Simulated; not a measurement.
# MgZn2Te3: a trial structure relaxed, part 3 of 3

Aim: relax a trial structure of MgZn2Te3 and see where it ends.

DFT PBE, scalar-relativistic, plane waves, PAW. Earlier steps stand in the parts before.

**4. Full relaxation**

The end of the coarse run is made exact in the group found at a tolerance of 0.06 Å and reduced to its primitive cell.

Input file input.yaml:

```yaml
crystal:
  lattice:
    - [4.1573055288, 0.0, 0.0]
    - [-2.0786527644, 3.6003321992, 0.0]
    - [0.0, 0.0, 20.1657351281]
  atoms:
    - { symbol: Mg, position: [0.0, 0.0, 0.1680139922] }
    - { symbol: Mg, position: [0.0, 0.0, 0.8319860078] }
    - { symbol: Zn, position: [0.0, 0.0, 0.5] }
    - { symbol: Zn, position: [0.0, 0.0, 0.0] }
    - { symbol: Zn, position: [0.0, 0.0, 0.3363178399] }
    - { symbol: Zn, position: [0.0, 0.0, 0.6636821601] }
    - { symbol: Te, position: [0.3333333333, 0.6666666667, 0.0806971661] }
    - { symbol: Te, position: [0.3333333333, 0.6666666667, 0.4183100575] }
    - { symbol: Te, position: [0.3333333333, 0.6666666667, 0.7442082799] }
    - { symbol: Te, position: [0.6666666667, 0.3333333333, 0.2557917201] }
    - { symbol: Te, position: [0.6666666667, 0.3333333333, 0.5816899425] }
    - { symbol: Te, position: [0.6666666667, 0.3333333333, 0.9193028339] }
basis:
  ecutwfc: 420
kpoints:
  mp_grid: { grid: [12, 12, 2] }
hamiltonian:
  xc: pbe
scf:
  occupations: { method: gaussian, width: 0.1 }
output:
  forces: true
  stress: true
  eigenvalues: true
relax:
  adjacent_minimum: "off"
  f_tol: 0.01
  max_steps: 80
  cell: { stress_tol: 0.05 }
```

On the command line:

```
> dft run input.yaml --threads 1 --pin off --max-ram 2560MiB --backend cpu --events-out ev --progress --plain --runs-dir out
```

What it wrote:

```text
Warning: RAYON_NUM_THREADS=1 ignored (pool sized by the plan → 1); use --threads N
Engine: dft, x86_64-unknown-linux-gnu
Pseudopotentials: kind: paw
Pseudopotential: Mg, paw, valence charge 10, recommended cutoff 420 eV (normal), Mg.paw
Pseudopotential: Zn, paw, valence charge 12, recommended cutoff 420 eV (normal), Zn.paw
Pseudopotential: Te, paw, valence charge 16, recommended cutoff 420 eV (normal), Te.paw
Functional definition: PBE
  parameter kappa = 0.804
  parameter beta = 0.06672455060314922
  exchange = pbe_x(kappa = kappa, mu = beta*pi^2/3)
  correlation = pbe_c(beta = beta)
Crystal: 12 atoms, lattice volume = 301.834 Å³
Basis set: ecut = 420 eV, 5821 PW (Γ), exchange–correlation on 60×60×270 points (8 copies of the dense FFT grid, shifted against one another)
Bands: 99, of which v1, the nominal top of the filled ones, is band 82 counted from 1 (81 counted from 0)
Symmetry: 12 space group operations
Space group: P-3m1 (ITA 164), of the structure as read, at distance tolerance 6.7e-5 Å
k-points: 38 of 288
Non-local potential: Mg, projectors of the file, l = 0: 3, l = 1: 2, l = 2: 1
Non-local potential: Zn, projectors of the file, l = 0: 2, l = 1: 2, l = 2: 3, l = 3: 1
Non-local potential: Te, projectors of the file, l = 0: 2, l = 1: 2, l = 2: 2, l = 3: 2
PAW form: soft (Blöchl's): semilocal exchange-correlation on the pseudo side does not see the compensation charge
PAW one-centre angular grid: Mg, 110 points (default); XC on 64 Gauss nodes
PAW one-centre angular grid: Zn, 590 points (default); XC on 64 Gauss nodes
PAW one-centre angular grid: Te, 590 points (default); XC on 64 Gauss nodes
Initial density: superposition of atomic densities (neutral atoms: chi_scale 0, normalization atom), corrected by the library's trained network
Initial wavefunctions: pseudopotential atomic-orbital guess
Functional: x = pbe(κ = 0.804, μ = 0.2195149727645171), c = pbe(β = 0.06672455060314922)
SCF iter   1: F=—  HF=-59007.836000 eV  |F-HF|=—  |Δ(HF+E_count)|=         —  Δρ=1.39e-3  dr2=1.82e-2  ethr=1.77e-3  ⟨swp⟩=8.9  Hψ=16493  notcnv=0  defer=71
preconditioner: auto → Kerker (q_TF=auto, 2.465 Å⁻¹)  [metal: Δε(μ)=0.041 eV  Ē_g=9.604 eV  σ=0.100 eV  W_gap=0.22  n_scr=80 (ndim 8)  ℏωp=20.0 eV  f_vac=0.007  D(μ)=2.49/eV (n_scr^D=6)]
SCF iter   2: F=—  HF=-59007.832795 eV  |F-HF|=—  |Δ(HF+E_count)|=   3.20e-3  Δρ=8.85e-4  dr2=1.01e-2  ethr=1.11e-5  ⟨swp⟩=2.0  Hψ=6710  notcnv=0  defer=91
SCF iter   3: F=—  HF=-59007.833100 eV  |F-HF|=—  |Δ(HF+E_count)|=   3.05e-4  Δρ=5.18e-4  dr2=4.89e-3  ethr=6.18e-6  ⟨swp⟩=2.0  Hψ=4200  notcnv=0  defer=91
SCF iter   4: F=—  HF=-59007.832683 eV  |F-HF|=—  |Δ(HF+E_count)|=   4.17e-4  Δρ=2.90e-4  dr2=1.48e-3  ethr=2.98e-6  ⟨swp⟩=2.0  Hψ=4581  notcnv=0  defer=91
SCF iter   5: F=—  HF=-59007.832596 eV  |F-HF|=—  |Δ(HF+E_count)|=   8.72e-5  Δρ=1.62e-4  dr2=1.02e-3  ethr=9.04e-7  ⟨swp⟩=2.0  Hψ=3896  notcnv=0  defer=91
SCF iter   6: F=—  HF=-59007.832577 eV  |F-HF|=—  |Δ(HF+E_count)|=   1.86e-5  Δρ=1.21e-4  dr2=2.23e-4  ethr=6.23e-7  ⟨swp⟩=2.6  Hψ=5810  notcnv=0  defer=91
SCF iter   7: F=—  HF=-59007.832566 eV  |F-HF|=—  |Δ(HF+E_count)|=   1.13e-5  Δρ=1.16e-4  dr2=7.78e-5  ethr=1.36e-7  ⟨swp⟩=2.0  Hψ=6063  notcnv=0  defer=91
SCF iter   8: F=—  HF=-59007.832442 eV  |F-HF|=—  |Δ(HF+E_count)|=   1.24e-4  Δρ=4.42e-5  dr2=1.78e-5  ethr=4.74e-8  ⟨swp⟩=2.0  Hψ=4702  notcnv=0  defer=91
SCF iter   9: F=—  HF=-59007.832439 eV  |F-HF|=—  |Δ(HF+E_count)|=   3.12e-6  Δρ=1.75e-5  dr2=2.60e-6  ethr=1.09e-8  ⟨swp⟩=2.0  Hψ=6234  notcnv=0  defer=91
SCF iter  10: F=—  HF=-59007.832440 eV  |F-HF|=—  |Δ(HF+E_count)|=   5.35e-7  Δρ=8.25e-6  dr2=3.09e-7  ethr=1.59e-9  ⟨swp⟩=2.0  Hψ=4752  notcnv=0  defer=91
SCF iter  11: F=-59007.832440 eV  HF=-59007.832440 eV  |F-HF|=1.34e-8  |Δ(HF+E_count)|=   2.06e-7  Δρ=2.70e-6  dr2=4.86e-8  ethr=6.10e-11  ⟨swp⟩=11.5  Hψ=19119  notcnv=0
SCF 1 converged in 11 iterations: F = -59007.832440 eV  dr2 = 4.86e-8
relax step   1: F+E_penalty+E_count = -59007.83243971 eV  Δ(F+E_penalty+E_count) = +0.000e0 eV  max|allowed force component| = 4.056e-2 eV/Å  Δτ_max = 0.0000 Å  P = -0.133 GPa  Ω = 301.834 Å³  (11 SCF iters, dr2 threshold 1.00e-7 eV, accepted)
[... 17 lines left out ...]
relax step   2: F+E_penalty+E_count = -59007.83354965 eV  Δ(F+E_penalty+E_count) = -1.110e-3 eV  max|allowed force component| = 4.262e-2 eV/Å  Δτ_max = 0.0315 Å  P = +0.081 GPa  Ω = 300.455 Å³  energy of the carried Pulay correction = +3.628e-4 eV  (10 SCF iters, dr2 threshold 1.03e-7 eV, accepted)
[... 14 lines left out ...]
relax step   3: F+E_penalty+E_count = -59007.83423520 eV  Δ(F+E_penalty+E_count) = -6.856e-4 eV  max|allowed force component| = 1.801e-3 eV/Å  Δτ_max = 0.0149 Å  P = +0.005 GPa  Ω = 300.927 Å³  energy of the carried Pulay correction = +2.384e-4 eV  (9 SCF iters, dr2 threshold 1.14e-7 eV, accepted)
[... 13 lines left out ...]
relax step   4: F+E_penalty+E_count = -59007.83396321 eV  Δ(F+E_penalty+E_count) = +2.720e-4 eV  max|allowed force component| = 1.823e-3 eV/Å  Δτ_max = 0.0000 Å  P = +0.005 GPa  Ω = 300.927 Å³  stress off target by 1.30e-2 GPa  SCF on the basis re-selected at this cell (its energy is not comparable with the rows above)  (9 SCF iters)
basis re-selected at this cell: Δ(F+E_penalty+E_count) = +2.720e-4 eV, ΔP = +0.000 GPa vs the last step (what re-selecting the basis moved, of the pressure what is left beyond the Pulay correction that the steps carried, after the strain that the cell walked since its last selection, with what the two solves' SCF thresholds leave and, on support functions, any second-order correction that the steps lacked; it is no measure of the basis error at this ecutwfc). This SCF's stress stands 1.30e-2 GPa from its target on what of the cell is left free (relax.cell.stress_tol is 5.00e-2 GPa) and its largest allowed force component is 1.82e-3 eV/Å (relax.f_tol is 1.00e-2 eV/Å): within both
SCF converged after 9 iterations
Free energy (F): -59007.833963 eV
Harris-Foulkes:  -59007.833963 eV  (|F-HF|=4.37e-11)
Internal energy: -59007.822076 eV  (E = F + TS)
E sigma→0 (E₀):  -59007.828020 eV
Entropy (-TS):   -0.011887 eV (-0.991 meV/atom)
Fermi energy:    8.613910 eV
--- Per-component energies (eV) ---
  E_band       = -2071.380732
  E_kinetic    = 1757.566920
  E_local      = -17315.366951  (includes V_loc(G=0)·N_el)
  E_nonlocal   = 792.110425
  E_hartree    = 8769.769568
  E_xc         = -1349.485536
  E_vxc        = -903.865983  (∫ρ·V_xc dr)
  E_paw        = -35880.253984  (= ΣΔE_a)
  E_vpaw       = -3941.361467  (= ΣTr[D̂ρ^β])
  E_aug_tail   = -0.002597  (compensation charges beyond the density's cutoff)
  E_ewald      = -15782.159921
  E_smearing   = -0.011887  (= −TS)
  E_closure    = -0.000000  (closes the sum)
  Σ components = -59007.833963   (vs F -59007.833963, Δ=0.00e0)
--- Forces (eV/Å), atoms counted from 1 ---
  atom   1  Mg     0.00000000    -0.00000000     0.00021521
  atom   2  Mg     0.00000000     0.00000000    -0.00021521
  atom   3  Zn     0.00000000     0.00000000     0.00000000
  atom   4  Zn     0.00000000    -0.00000000     0.00000000
  atom   5  Zn    -0.00000000    -0.00000000    -0.00182257
  atom   6  Zn     0.00000000     0.00000000     0.00182257
  atom   7  Te     0.00000000    -0.00000000     0.00044495
  atom   8  Te    -0.00000000    -0.00000000     0.00144954
  atom   9  Te    -0.00000000    -0.00000000     0.00017164
  atom  10  Te     0.00000000     0.00000000    -0.00017164
  atom  11  Te     0.00000000     0.00000000    -0.00144954
  atom  12  Te     0.00000000     0.00000000    -0.00044495
  max |Σ_I F_I| component: 1.16e-18 eV/Å
--- Stress (GPa, compression-positive) ---
        0.001527       0.000000      -0.000000
        0.000000       0.001527      -0.000000
       -0.000000      -0.000000       0.013028
  P = ⅓ Tr σ = 0.0054 GPa (0.054 kbar)
--- Band table (eV; the first three rows and the last of 38) ---
  k-point 0: bands = ["-67.5766", "-67.5766", "-34.3306", "-34.3306", "-34.3306", "-34.3306", "-34.3295", "-34.3295", "-27.6783", "-27.6783", "-27.6783", "-27.6783", "-27.6778", "-27.6778", "-27.6767", "-27.6767", "-27.6763", "-27.6759", "-27.5329", "-27.5329", "-27.5329", "-27.5329", "-27.5291", "-27.5291", "-27.5281", "-27.5281", "-27.5281", "-27.5281", "-27.5134", "-27.5134", "-27.5116", "-27.5116", "-27.5091", "-27.5086", "-27.5065", "-27.5065", "-27.5062", "-27.5062", "-3.3813", "-3.1475", "-3.0672", "-2.4769", "-2.3928", "-2.0031", "1.6215", "1.6215", "1.6340", "1.6578", "1.6578", "1.6946", "1.7000", "1.7000", "1.7329", "1.7494", "1.7494", "1.7623", "1.7928", "1.7928", "1.8201", "1.8201", "1.8255", "1.8255", "1.8983", "1.8983", "3.1970", "4.0653", "4.1874", "6.2609", "6.4907", "8.1485", "8.1485", "8.2181", "8.2181", "8.2788", "8.2788", "8.4275", "8.4275", "8.4332", "8.4332", "8.5290", "8.5290", "8.5343", "9.3036", "10.6178", "10.7664", "11.3439", "11.3524", "11.4313", "13.1812", "13.1812", "13.3264", "13.3264", "13.5099", "13.5099", "13.6984", "13.6984", "14.0416", "14.0762", "14.0762"]
[... 3 lines left out ...]
--- Relaxed structure (3 steps of the walk, 3 accepted, 1 SCFs on fresh bases) ---
  F+E_penalty+E_count = -59007.83396321 eV   max|allowed force component| = 1.823e-3 eV/Å   (the final SCF, on the basis selected at the relaxed cell)
  cell:  # Å, volume = 300.9271 Å³
    - [4.147840580134497, 0.0, -3.978704164130921e-34]
    - [-2.0739202900672487, 3.5921353132444582, -9.036756334831523e-34]
    - [-1.1579638846097624e-33, -7.333771269195161e-33, 20.196988120805173]
  atoms:
    - { symbol: Mg, position: [6.285339949751874e-34, 2.513990796436213e-34, 0.16761058908452114] }
    - { symbol: Mg, position: [3.2182584037822883e-34, -3.0024869763126295e-34, 0.8323894109154788] }
    - { symbol: Zn, position: [-4.424739842425593e-34, -6.844518718040241e-35, 0.49999999999999994] }
    - { symbol: Zn, position: [3.123988520513239e-34, -9.519174607857881e-35, 2.6882287345297916e-21] }
    - { symbol: Zn, position: [4.1009950701330663e-35, 2.8789698814005437e-36, 0.3357239798793112] }
    - { symbol: Zn, position: [-5.920963197807445e-35, -1.8211806249765141e-34, 0.6642760201206888] }
    - { symbol: Te, position: [0.3333333333333333, 0.6666666666666667, 0.08058114996452141] }
    - { symbol: Te, position: [0.3333333333333333, 0.6666666666666667, 0.4179265109900684] }
    - { symbol: Te, position: [0.3333333333333333, 0.6666666666666667, 0.7450299704123421] }
    - { symbol: Te, position: [0.6666666666666667, 0.3333333333333333, 0.25497002958765785] }
    - { symbol: Te, position: [0.6666666666666667, 0.3333333333333333, 0.5820734890099314] }
    - { symbol: Te, position: [0.6666666666666667, 0.3333333333333333, 0.9194188500354785] }
```

It took 13 min on 1 thread of AMD EPYC, shared host; peak memory 1.1 GiB.

The steps of the relaxation:

| step | energy from step 1 (eV/cell) | largest force component (eV/Å) | pressure (GPa) | volume (Å³) |
| --- | --- | --- | --- | --- |
| 1 | 0.0000 | 0.0406 | -0.13 | 301.83 |
| 2 | -0.0011 | 0.0426 | 0.08 | 300.45 |
| 3 | -0.0018 | 0.0018 | 0.01 | 300.93 |
| 4 | -0.0015 | 0.0018 | 0.01 | 300.93 |

Step 1 is the start. Step 4 repeats the geometry before it on a plane-wave basis chosen anew for that cell, so its energy need not be comparable with the rows above.

|  | before | after | change |
| --- | --- | --- | --- |
| a (Å) | 4.157 | 4.148 | -0.2 % |
| b (Å) | 4.157 | 4.148 | -0.2 % |
| c (Å) | 20.166 | 20.197 | +0.2 % |
| volume (Å³/atom) | 25.15 | 25.08 | -0.3 % |
| shortest distance (Å) | 2.898 | 2.895 | -0.1 % |
| space group (0.01 Å) | P-3m1 | P-3m1 | same |

Forces and stress were held to the start's 12 operations: a distortion of lower symmetry was not tested.

**5. Changing settings: ecutrho_ratio 9, dispersion d3bjatm, mixing.algorithm broyden, mixing.beta 0.2, mixing.ndim 4**

Input file input.yaml:

```yaml
crystal:
  lattice:
    - [4.1478405801, 0.0, 0.0]
    - [-2.0739202901, 3.5921353132, 0.0]
    - [0.0, 0.0, 20.1969881208]
  atoms:
    - { symbol: Mg, position: [0.0, 0.0, 0.1676105891] }
    - { symbol: Mg, position: [0.0, 0.0, 0.8323894109] }
    - { symbol: Zn, position: [0.0, 0.0, 0.5] }
    - { symbol: Zn, position: [0.0, 0.0, 0.0] }
    - { symbol: Zn, position: [0.0, 0.0, 0.3357239799] }
    - { symbol: Zn, position: [0.0, 0.0, 0.6642760201] }
    - { symbol: Te, position: [0.3333333333, 0.6666666667, 0.08058115] }
    - { symbol: Te, position: [0.3333333333, 0.6666666667, 0.417926511] }
    - { symbol: Te, position: [0.3333333333, 0.6666666667, 0.7450299704] }
    - { symbol: Te, position: [0.6666666667, 0.3333333333, 0.2549700296] }
    - { symbol: Te, position: [0.6666666667, 0.3333333333, 0.582073489] }
    - { symbol: Te, position: [0.6666666667, 0.3333333333, 0.91941885] }
basis:
  ecutwfc: 420
  ecutrho_ratio: 9
kpoints:
  mp_grid: { grid: [12, 12, 2] }
hamiltonian:
  xc: pbe
  dispersion: d3bjatm
scf:
  occupations: { method: gaussian, width: 0.1 }
  mixing: { algorithm: broyden, beta: 0.2, ndim: 4 }
output:
  forces: true
  eigenvalues: true
  stress: true
```

On the command line:

```
> dft run input.yaml --threads 1 --pin off --max-ram 2560MiB --backend cpu --events-out ev --progress --plain --runs-dir out
```

What it wrote, cut to the lines that bear on the results:

```text
Warning: RAYON_NUM_THREADS=1 ignored (pool sized by the plan → 1); use --threads N
[...]
[... 5 set-up lines as earlier in the session ...]
[...]
Crystal: 12 atoms, lattice volume = 300.927 Å³
[...]
  atom   5  Zn    -0.00000000    -0.00000000     0.00213643
  atom   6  Zn    -0.00000000     0.00000000    -0.00213643
  atom   7  Te    -0.00000000    -0.00000000     0.00056839
  atom   8  Te    -0.00000000     0.00000000     0.00364813
[...]
--- Stress (GPa, compression-positive) ---
       -2.328080       0.000000       0.000000
        0.000000      -2.328080      -0.000000
        0.000000      -0.000000      -2.236916
  P = ⅓ Tr σ = -2.2977 GPa (-22.977 kbar)
--- Band table (eV; the first three rows and the last of 38) ---
[...]
```

It took 3.8 min on 1 thread of AMD EPYC, shared host; peak memory 1.4 GiB.

| run | ending | energy change | pressure (GPa) | gap (eV) | force (eV/Å) | cycles | time |
| --- | --- | --- | --- | --- | --- | --- | --- |
| step 4 | converged | 0 | 0.0 | 0.00 | 0.00 | - | 13 min |
| variant | converged | -374.0 meV/atom (offset of the dispersion model) | -2.3 | 0.00 | 0.00 | 17 | 3.8 min |


**6. Summary of results**

The summary covers parts 1 to 3.

| quantity | value |
| --- | --- |
| symmetry at the end (tolerance 0.05 Å) | space group P-3m1 (No. 164) |
| conventional cell | a = 4.148 Å, b = 4.148 Å, c = 20.197 Å, α = 90.00°, β = 90.00°, γ = 120.00° |
| volume | 25.08 Å³/atom |
| energy over the elements | -0.36 eV/atom |
| gap on the mesh | none (metal) |

**Reading.** The space group P-3m1 (No. 164) is kept, at nearly the size of the first guess. It lies below the elements, which doesn't yet make it stable: competing phases were not computed in this session. No finished test with a distortion of lower symmetry is shown, so the end may be a saddle point. Spin-orbit coupling is left out for Te.
